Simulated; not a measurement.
# Mg3Sb2: a trial structure relaxed, part 2 of 2

Where does Mg3Sb2 go from the start given, structure reported for this formula (P-3m1, No. 164)?

DFT PBE, scalar-relativistic, plane waves, PAW.

## 4. Relaxing cell and atoms

Input file input.yaml:

```yaml
crystal:
  lattice:
    - [4.6015383067, 0.0, 0.0]
    - [-2.3007691534, 3.9850490701, 0.0]
    - [0.0, 0.0, 7.2593064175]
  atoms:
    - { symbol: Mg, position: [0.3333333333, 0.6666666667, 0.6329515942] }
    - { symbol: Mg, position: [0.6666666667, 0.3333333333, 0.3670484058] }
    - { symbol: Mg, position: [0.0, 0.0, 0.0] }
    - { symbol: Sb, position: [0.3333333333, 0.6666666667, 0.2250753189] }
    - { symbol: Sb, position: [0.6666666667, 0.3333333333, 0.7749246811] }
basis:
  ecutwfc: 420
kpoints:
  mp_grid: { grid: [12, 12, 6] }
hamiltonian:
  xc: pbe
scf:
  occupations: { method: gaussian, width: 0.01 }
output:
  forces: true
  stress: true
  eigenvalues: true
relax:
  adjacent_minimum: "off"
  f_tol: 0.01
  max_steps: 80
  cell: { stress_tol: 0.05 }
```

On the command line:

```bash
> dft run input.yaml --threads 1 --pin off --max-ram 2560MiB --backend cpu --events-out ev --progress --plain --runs-dir out
```

Output:

```text
Warning: RAYON_NUM_THREADS=1 ignored (pool sized by the plan → 1); use --threads N
Engine: dft, x86_64-unknown-linux-gnu
Pseudopotentials: kind: paw
Pseudopotential: Mg, paw, valence charge 10, recommended cutoff 420 eV (normal), Mg.paw
Pseudopotential: Sb, paw, valence charge 15, recommended cutoff 420 eV (normal), Sb.paw
Functional definition: PBE
  parameter kappa = 0.804
  parameter beta = 0.06672455060314922
  exchange = pbe_x(kappa = kappa, mu = beta*pi^2/3)
  correlation = pbe_c(beta = beta)
Crystal: 5 atoms, lattice volume = 133.116 Å³
Basis set: ecut = 420 eV, 2635 PW (Γ), exchange–correlation on 64×64×100 points (8 copies of the dense FFT grid, shifted against one another)
Bands: 36, of which v1, the nominal top of the filled ones, is band 30 counted from 1 (29 counted from 0)
Symmetry: 12 space group operations
Space group: P-3m1 (ITA 164), of the structure as read, at distance tolerance 5.1e-5 Å
k-points: 100 of 864
Non-local potential: Mg, projectors of the file, l = 0: 3, l = 1: 2, l = 2: 1
Non-local potential: Sb, projectors of the file, l = 0: 2, l = 1: 2, l = 2: 2, l = 3: 2
PAW form: soft (Blöchl's): semilocal exchange-correlation on the pseudo side does not see the compensation charge
PAW one-centre angular grid: Mg, 110 points (default); XC on 64 Gauss nodes
PAW one-centre angular grid: Sb, 590 points (default); XC on 64 Gauss nodes
Initial density: superposition of atomic densities (neutral atoms: chi_scale 0, normalization atom), corrected by the library's trained network
Initial wavefunctions: pseudopotential atomic-orbital guess
Functional: x = pbe(κ = 0.804, μ = 0.2195149727645171), c = pbe(β = 0.06672455060314922)
SCF iter   1: F=—  HF=-18742.280455 eV  |F-HF|=—  |Δ(HF+E_count)|=         —  Δρ=1.92e-3  dr2=9.15e-3  ethr=1.77e-3  ⟨swp⟩=8.3  Hψ=16996  notcnv=0
preconditioner: auto → Resta (q_TF=auto, 2.389 Å⁻¹)  ε∞=4.3  [insulator: Δε(μ)=0.042 eV  Ē_g=7.086 eV  σ=0.010 eV  W_gap=1.00  n_scr=34 (ndim 8)  ℏωp=12.9 eV  f_vac=0.026  D(μ)=0.01/eV (n_scr^D=0)  ε∞_Penn≈4.3]
SCF iter   2: F=—  HF=-18742.278038 eV  |F-HF|=—  |Δ(HF+E_count)|=   2.42e-3  Δρ=1.24e-3  dr2=3.98e-3  ethr=1.53e-5  ⟨swp⟩=2.5  Hψ=6168  notcnv=0  defer=154
SCF iter   3: F=—  HF=-18742.277747 eV  |F-HF|=—  |Δ(HF+E_count)|=   2.91e-4  Δρ=3.64e-4  dr2=3.66e-4  ethr=6.63e-6  ⟨swp⟩=3.0  Hψ=5076  notcnv=0  defer=154
SCF iter   4: F=—  HF=-18742.277650 eV  |F-HF|=—  |Δ(HF+E_count)|=   9.72e-5  Δρ=1.80e-4  dr2=7.67e-5  ethr=6.09e-7  ⟨swp⟩=2.2  Hψ=4979  notcnv=0  defer=154
SCF iter   5: F=—  HF=-18742.277622 eV  |F-HF|=—  |Δ(HF+E_count)|=   2.85e-5  Δρ=9.79e-5  dr2=2.07e-5  ethr=1.28e-7  ⟨swp⟩=2.0  Hψ=5322  notcnv=0  defer=154
SCF iter   6: F=—  HF=-18742.277614 eV  |F-HF|=—  |Δ(HF+E_count)|=   7.73e-6  Δρ=2.14e-5  dr2=1.92e-6  ethr=3.45e-8  ⟨swp⟩=2.0  Hψ=5248  notcnv=0  defer=154
SCF iter   7: F=—  HF=-18742.277614 eV  |F-HF|=—  |Δ(HF+E_count)|=   2.10e-7  Δρ=6.44e-6  dr2=1.51e-7  ethr=3.20e-9  ⟨swp⟩=2.2  Hψ=4517  notcnv=0  defer=154
SCF iter   8: F=-18742.277614 eV  HF=-18742.277614 eV  |F-HF|=1.35e-9  |Δ(HF+E_count)|=   4.16e-8  Δρ=1.98e-6  dr2=8.33e-9  ethr=1.67e-10  ⟨swp⟩=9.9  Hψ=15614  notcnv=0
SCF 1 converged in 8 iterations: F = -18742.277614 eV  dr2 = 8.33e-9
relax step   1: F+E_penalty+E_count = -18742.27761381 eV  Δ(F+E_penalty+E_count) = +0.000e0 eV  max|allowed force component| = 3.037e-2 eV/Å  Δτ_max = 0.0000 Å  P = -0.061 GPa  Ω = 133.116 Å³  (8 SCF iters, dr2 threshold 1.00e-7 eV, accepted)
Crystal: 5 atoms, lattice volume = 132.993 Å³
Basis set: ecut = 420 eV, 2623 PW (Γ), exchange–correlation on 64×64×100 points (8 copies of the dense FFT grid, shifted against one another)
Initial density: handed on by an earlier stage of this run
Initial wavefunctions: those handed on with the density
iter 1 solved again at ethr=5.22e-7 eV; its pass at ethr=3.10e-3 eV (dr2=3.13e-4 eV) is discarded
SCF iter   1: F=—  HF=-18742.277854 eV  |F-HF|=—  |Δ(HF+E_count)|=         —  Δρ=4.95e-4  dr2=2.78e-4  ethr=5.22e-7  ⟨swp⟩=3.0  Hψ=20433  notcnv=0
preconditioner: auto → Resta (q_TF=auto, 2.389 Å⁻¹)  ε∞=4.3  [insulator: Δε(μ)=0.118 eV  Ē_g=7.111 eV  σ=0.010 eV  W_gap=1.00  n_scr=34 (ndim 8)  ℏωp=12.9 eV  f_vac=0.022  D(μ)=0.00/eV (n_scr^D=0)  ε∞_Penn≈4.3]
SCF iter   2: F=—  HF=-18742.277825 eV  |F-HF|=—  |Δ(HF+E_count)|=   2.91e-5  Δρ=2.69e-4  dr2=6.98e-5  ethr=4.64e-7  ⟨swp⟩=1.7  Hψ=3718  notcnv=0
SCF iter   3: F=—  HF=-18742.277780 eV  |F-HF|=—  |Δ(HF+E_count)|=   4.51e-5  Δρ=4.11e-5  dr2=3.53e-6  ethr=1.16e-7  ⟨swp⟩=2.5  Hψ=5262  notcnv=0
SCF iter   4: F=—  HF=-18742.277780 eV  |F-HF|=—  |Δ(HF+E_count)|=   3.99e-7  Δρ=1.30e-5  dr2=4.90e-7  ethr=5.88e-9  ⟨swp⟩=2.3  Hψ=4763  notcnv=0
SCF iter   5: F=-18742.277780 eV  HF=-18742.277780 eV  |F-HF|=1.57e-8  |Δ(HF+E_count)|=   1.08e-7  Δρ=3.71e-6  dr2=3.03e-8  ethr=9.61e-11  ⟨swp⟩=3.2  Hψ=15151  notcnv=0
SCF 2 converged in 5 iterations: F = -18742.277780 eV  dr2 = 3.03e-8
relax step   2: F+E_penalty+E_count = -18742.27778027 eV  Δ(F+E_penalty+E_count) = -1.665e-4 eV  max|allowed force component| = 3.526e-2 eV/Å  Δτ_max = 0.0108 Å  P = +0.042 GPa  Ω = 132.993 Å³  energy of the carried Pulay correction = +1.156e-5 eV  (5 SCF iters, dr2 threshold 5.76e-8 eV, accepted)
Crystal: 5 atoms, lattice volume = 133.031 Å³
Basis set: ecut = 420 eV, 2647 PW (Γ), exchange–correlation on 64×64×100 points (8 copies of the dense FFT grid, shifted against one another)
iter 1 solved again at ethr=9.86e-8 eV; its pass at ethr=3.10e-3 eV (dr2=5.92e-5 eV) is discarded
SCF iter   1: F=—  HF=-18742.278061 eV  |F-HF|=—  |Δ(HF+E_count)|=         —  Δρ=2.14e-4  dr2=5.04e-5  ethr=9.86e-8  ⟨swp⟩=3.2  Hψ=19441  notcnv=0
preconditioner: auto → Resta (q_TF=auto, 2.389 Å⁻¹)  ε∞=4.3  [insulator: Δε(μ)=0.101 eV  Ē_g=7.107 eV  σ=0.010 eV  W_gap=1.00  n_scr=34 (ndim 8)  ℏωp=12.9 eV  f_vac=0.024  D(μ)=0.00/eV (n_scr^D=0)  ε∞_Penn≈4.3]
SCF iter   2: F=—  HF=-18742.278011 eV  |F-HF|=—  |Δ(HF+E_count)|=   4.99e-5  Δρ=1.16e-4  dr2=1.31e-5  ethr=8.39e-8  ⟨swp⟩=1.9  Hψ=3879  notcnv=0
SCF iter   3: F=—  HF=-18742.278009 eV  |F-HF|=—  |Δ(HF+E_count)|=   1.45e-6  Δρ=1.39e-5  dr2=4.33e-7  ethr=2.19e-8  ⟨swp⟩=2.0  Hψ=5222  notcnv=0
SCF iter   4: F=-18742.278009 eV  HF=-18742.278009 eV  |F-HF|=4.14e-9  |Δ(HF+E_count)|=   8.32e-8  Δρ=4.60e-6  dr2=6.32e-8  ethr=1.30e-10  ⟨swp⟩=6.6  Hψ=15658  notcnv=0
SCF 3 converged in 4 iterations: F = -18742.278009 eV  dr2 = 6.32e-8
relax step   3: F+E_penalty+E_count = -18742.27800949 eV  Δ(F+E_penalty+E_count) = -2.292e-4 eV  max|allowed force component| = 1.795e-3 eV/Å  Δτ_max = 0.0055 Å  P = -0.002 GPa  Ω = 133.031 Å³  energy of the carried Pulay correction = +8.024e-6 eV  (4 SCF iters, dr2 threshold 7.77e-8 eV, accepted)
Initial wavefunctions: pseudopotential atomic-orbital guess (no wavefunctions were taken with the density)
iter 1 solved again at ethr=2.42e-7 eV; its pass at ethr=3.10e-3 eV (dr2=1.45e-4 eV) is discarded
SCF iter   1: F=—  HF=-18742.278045 eV  |F-HF|=—  |Δ(HF+E_count)|=         —  Δρ=7.85e-6  dr2=6.41e-8  ethr=2.42e-7  ⟨swp⟩=3.2  Hψ=26454  notcnv=0
eigensolver tolerance schedule: the retry pair's looser diagonalisation over-reported the residual by 2267.50 of it (diagonalisation noise at 0.22 of the residual, at the tolerance the schedule requests for it); recorded, not acted on — ethr = c·dr2/N_el stays at c = 1.0e-1
preconditioner: auto → Resta (q_TF=auto, 2.389 Å⁻¹)  ε∞=4.3  [insulator: Δε(μ)=0.102 eV  Ē_g=7.107 eV  σ=0.010 eV  W_gap=1.00  n_scr=34 (ndim 8)  ℏωp=12.9 eV  f_vac=0.023  D(μ)=0.00/eV (n_scr^D=0)  ε∞_Penn≈4.3]
SCF iter   2: F=—  HF=-18742.278002 eV  |F-HF|=—  |Δ(HF+E_count)|=   4.30e-5  Δρ=4.43e-6  dr2=3.34e-8  ethr=1.07e-10  ⟨swp⟩=3.1  Hψ=7892  notcnv=0
SCF iter   3: F=—  HF=-18742.278002 eV  |F-HF|=—  |Δ(HF+E_count)|=   1.88e-7  Δρ=2.03e-6  dr2=9.25e-9  ethr=5.57e-11  ⟨swp⟩=2.0  Hψ=5400  notcnv=0
SCF iter   4: F=—  HF=-18742.278002 eV  |F-HF|=—  |Δ(HF+E_count)|=   6.48e-9  Δρ=1.27e-6  dr2=2.48e-9  ethr=1.54e-11  ⟨swp⟩=2.4  Hψ=4782  notcnv=0
SCF iter   5: F=—  HF=-18742.278002 eV  |F-HF|=—  |Δ(HF+E_count)|=   7.10e-9  Δρ=2.86e-7  dr2=1.05e-10  ethr=4.13e-12  ⟨swp⟩=2.0  Hψ=5400  notcnv=0
SCF iter   6: F=-18742.278002 eV  HF=-18742.278002 eV  |F-HF|=7.28e-12  |Δ(HF+E_count)|=  5.24e-10  Δρ=5.23e-8  dr2=6.30e-12  ethr=1.00e-12  ⟨swp⟩=5.0  Hψ=12701  notcnv=0
SCF 4 converged in 6 iterations: F = -18742.278002 eV  dr2 = 6.30e-12
relax step   4: F+E_penalty+E_count = -18742.27800209 eV  Δ(F+E_penalty+E_count) = +7.399e-6 eV  max|allowed force component| = 1.815e-3 eV/Å  Δτ_max = 0.0000 Å  P = -0.002 GPa  Ω = 133.031 Å³  stress off target by 6.02e-3 GPa  SCF on the basis re-selected at this cell (its energy is not comparable with the rows above)  (6 SCF iters)
basis re-selected at this cell: Δ(F+E_penalty+E_count) = +7.399e-6 eV, ΔP = +0.000 GPa vs the last step (what re-selecting the basis moved, of the pressure what is left beyond the Pulay correction that the steps carried, after the strain that the cell walked since its last selection, with what the two solves' SCF thresholds leave and, on support functions, any second-order correction that the steps lacked; it is no measure of the basis error at this ecutwfc). This SCF's stress stands 6.02e-3 GPa from its target on what of the cell is left free (relax.cell.stress_tol is 5.00e-2 GPa) and its largest allowed force component is 1.81e-3 eV/Å (relax.f_tol is 1.00e-2 eV/Å): within both
SCF converged after 6 iterations
Free energy (F): -18742.278002 eV
Harris-Foulkes:  -18742.278002 eV  (|F-HF|=7.28e-12)
Internal energy: -18742.278002 eV  (E = F + TS)
E sigma→0 (E₀):  -18742.278002 eV
Fermi energy:    7.216654 eV
--- Per-component energies (eV) ---
  E_band       = -1439.562908
  E_kinetic    = 642.041408
  E_local      = -8343.835603  (includes V_loc(G=0)·N_el)
  E_nonlocal   = 1012.951483
  E_hartree    = 3317.600054
  E_xc         = -363.488552
  E_vxc        = -304.478608  (∫ρ·V_xc dr)
  E_paw        = -10032.277375  (= ΣΔE_a)
  E_vpaw       = -1081.441793  (= ΣTr[D̂ρ^β])
  E_aug_tail   = -0.000012  (compensation charges beyond the density's cutoff)
  E_ewald      = -4975.269404
  E_smearing   = -0.000000  (= −TS)
  E_closure    = 0.000000  (closes the sum)
  Σ components = -18742.278002   (vs F -18742.278002, Δ=0.00e0)
--- Forces (eV/Å), atoms counted from 1 ---
  atom   1  Mg    -0.00000000     0.00000000    -0.00100882
  atom   2  Mg    -0.00000000    -0.00000000     0.00100882
  atom   3  Mg    -0.00000000     0.00000000     0.00000000
  atom   4  Sb    -0.00000000    -0.00000000    -0.00181499
  atom   5  Sb     0.00000000     0.00000000     0.00181499
  max |Σ_I F_I| component: 2.31e-17 eV/Å
--- Stress (GPa, compression-positive) ---
       -0.005856      -0.000000       0.000000
       -0.000000      -0.005856       0.000000
        0.000000       0.000000       0.006016
  P = ⅓ Tr σ = -0.0019 GPa (-0.019 kbar)
--- Band table (eV; the first three rows and the last of 100) ---
  k-point 0: bands = ["-69.8122", "-69.1372", "-69.1363", "-36.5696", "-36.5631", "-36.5631", "-35.8943", "-35.8943", "-35.8920", "-35.8893", "-35.8893", "-35.8869", "-21.0633", "-21.0633", "-21.0630", "-21.0630", "-21.0588", "-21.0587", "-21.0447", "-21.0447", "-21.0421", "-21.0421", "-3.0682", "-1.8527", "2.3183", "6.0914", "6.0914", "6.7796", "6.7796", "7.1664", "8.1844", "8.3628", "10.2202", "10.2202", "11.0093", "11.2283"]
  k-point 1: bands = ["-69.8122", "-69.1372", "-69.1363", "-36.5696", "-36.5631", "-36.5631", "-35.8943", "-35.8943", "-35.8920", "-35.8893", "-35.8893", "-35.8869", "-21.0634", "-21.0634", "-21.0629", "-21.0629", "-21.0588", "-21.0587", "-21.0447", "-21.0447", "-21.0421", "-21.0421", "-3.0115", "-1.9695", "2.5645", "6.1340", "6.1340", "6.3887", "6.7325", "6.7325", "8.4331", "8.7561", "10.0870", "10.0870", "10.9663", "11.1576"]
  k-point 2: bands = ["-69.8122", "-69.1372", "-69.1363", "-36.5696", "-36.5631", "-36.5631", "-35.8943", "-35.8943", "-35.8920", "-35.8893", "-35.8893", "-35.8869", "-21.0635", "-21.0635", "-21.0628", "-21.0628", "-21.0588", "-21.0587", "-21.0447", "-21.0447", "-21.0421", "-21.0421", "-2.8498", "-2.2409", "3.2232", "5.2472", "6.2529", "6.2529", "6.6029", "6.6029", "8.6472", "9.1180", "9.9263", "9.9263", "10.8698", "10.8698"]
  k-point 99: bands = ["-69.8122", "-69.1367", "-69.1367", "-36.5696", "-36.5632", "-36.5632", "-35.8952", "-35.8943", "-35.8943", "-35.8887", "-35.8870", "-35.8870", "-21.0639", "-21.0634", "-21.0634", "-21.0621", "-21.0574", "-21.0574", "-21.0438", "-21.0427", "-21.0427", "-21.0418", "-1.6658", "-1.6658", "2.9279", "2.9279", "3.2289", "3.9118", "6.1974", "6.1974", "8.9295", "8.9295", "9.6798", "9.7129", "11.9677", "12.2483"]
--- Relaxed structure (3 steps of the walk, 3 accepted, 1 SCFs on fresh bases) ---
  F+E_penalty+E_count = -18742.27800209 eV   max|allowed force component| = 1.815e-3 eV/Å   (the final SCF, on the basis selected at the relaxed cell)
  cell:  # Å, volume = 133.0309 Å³
    - [4.5958359624414715, 2.8831787376975292e-11, 6.0748322591481625e-34]
    - [-2.2979179812457047, 3.9801106950860037, -7.045765889741689e-34]
    - [9.583549210057166e-34, -7.3017517790911754e-34, 7.272655480697423]
  atoms:
    - { symbol: Mg, position: [0.33333333333333326, 0.6666666666666665, 0.6322498017873539] }
    - { symbol: Mg, position: [0.6666666666666666, 0.3333333333333333, 0.3677501982126463] }
    - { symbol: Mg, position: [-5.7240788249561336e-36, 1.0874000040357115e-35, -2.5737787947340145e-85] }
    - { symbol: Sb, position: [0.33333333333333326, 0.6666666666666665, 0.22580519896123635] }
    - { symbol: Sb, position: [0.6666666666666666, 0.3333333333333333, 0.7741948010387637] }
```

Wall time 1.9 min (1 thread of Intel Xeon Platinum 8488C (Sapphire Rapids), shared host); peak memory 0.65 GiB.

Step by step:

```
step  energy from step 1 (eV/cell)  largest force component (eV/Å)  pressure (GPa)  volume (Å³)
   1                        0.0000                          0.0304           -0.06       133.12
   2                       -0.0002                          0.0353            0.04       132.99
   3                       -0.0004                          0.0018            0.00       133.03
   4                       -0.0004                          0.0018            0.00       133.03
```

Step 1 is the start. Step 4 repeats the geometry before it on a plane-wave basis chosen anew for that cell, so its energy need not be comparable with the rows above.

|  | before | after | change |
| --- | --- | --- | --- |
| a (Å) | 4.602 | 4.596 | -0.1 % |
| b (Å) | 4.602 | 4.596 | -0.1 % |
| c (Å) | 7.259 | 7.273 | +0.2 % |
| volume (Å³/atom) | 26.62 | 26.61 | -0.1 % |
| shortest distance (Å) | 2.850 | 2.847 | -0.1 % |
| space group (0.01 Å) | P-3m1 | P-3m1 | same |

The run keeps the 12 symmetry operations of the start, so it could not have lowered the symmetry.

## 5. A further run, with the input changed

Input file input.yaml:

```yaml
crystal:
  lattice:
    - [4.5958359624, 0.0, 0.0]
    - [-2.2979179812, 3.9801106951, 0.0]
    - [0.0, 0.0, 7.2726554807]
  atoms:
    - { symbol: Mg, position: [0.3333333333, 0.6666666667, 0.6322498018] }
    - { symbol: Mg, position: [0.6666666667, 0.3333333333, 0.3677501982] }
    - { symbol: Mg, position: [0.0, 0.0, 0.0] }
    - { symbol: Sb, position: [0.3333333333, 0.6666666667, 0.225805199] }
    - { symbol: Sb, position: [0.6666666667, 0.3333333333, 0.774194801] }
basis:
  ecutwfc: 420
  ecutrho_ratio: 8
kpoints:
  mp_grid: { grid: [12, 12, 6] }
hamiltonian:
  xc: pbe
scf:
  occupations: { method: tetrahedron_uncorrected }
  algorithm: direct_min
output:
  forces: true
  eigenvalues: true
  stress: true
```

On the command line:

```bash
> dft run input.yaml --threads 1 --pin off --max-ram 2560MiB --backend cpu --events-out ev --progress --plain --runs-dir out
```

Output:

```text
Error: inconsistent input (scf.algorithm, scf.occupations.method): direct minimisation with tetrahedron occupations — the free energy that is minimised is that of smeared or fixed occupations, and a tetrahedron fill has neither; use a smearing scheme or fixed occupations, or the default algorithm without scf.convergence.dm_fallback
```

Run time: 0.03 s. Hardware: 1 thread of Intel Xeon Platinum 8488C (Sapphire Rapids), shared host; peak memory 0.039 GiB.

## 6. Diagnosis

Nothing was computed: the input was turned down at the start. The line that matters: «inconsistent input (scf.algorithm, scf.occupations.method): direct minimisation with tetrahedron occupations — the free energy that is minimised is that of smeared or fixed occupations, and a tetrahedron fill has neither ...»

The suspect setting: scf.occupations.method is tetrahedron_uncorrected; scf.algorithm is direct_min. Each setting is valid alone, but not together.

Remedy: delete scf.algorithm (the default then holds) and set scf.occupations.method to gaussian.

## 7. Results

This closing draws on all 2 parts. Changes of volume or cell count from the first structure of part 1.

Formation energies count from the elements, computed with the same settings in runs not shown here.

| quantity | value |
| --- | --- |
| cell | a = 4.596 Å, b = 4.596 Å, c = 7.273 Å, α = 90.00°, β = 90.00°, γ = 120.00° |
| space group | P-3m1 (No. 164) |
| volume | 26.61 Å³/atom |
| gap on the mesh | 0.10 eV |
| formation energy from the elements | -0.380 eV/atom |

The space group stayed P-3m1, and from the first guess the volume went from 26.34 to 26.61 Å³/atom. With -0.38 eV/atom it lies under the elements, which doesn't yet make it stable against other compounds of them. Spin-orbit coupling is left out, which matters for the bands of Sb.
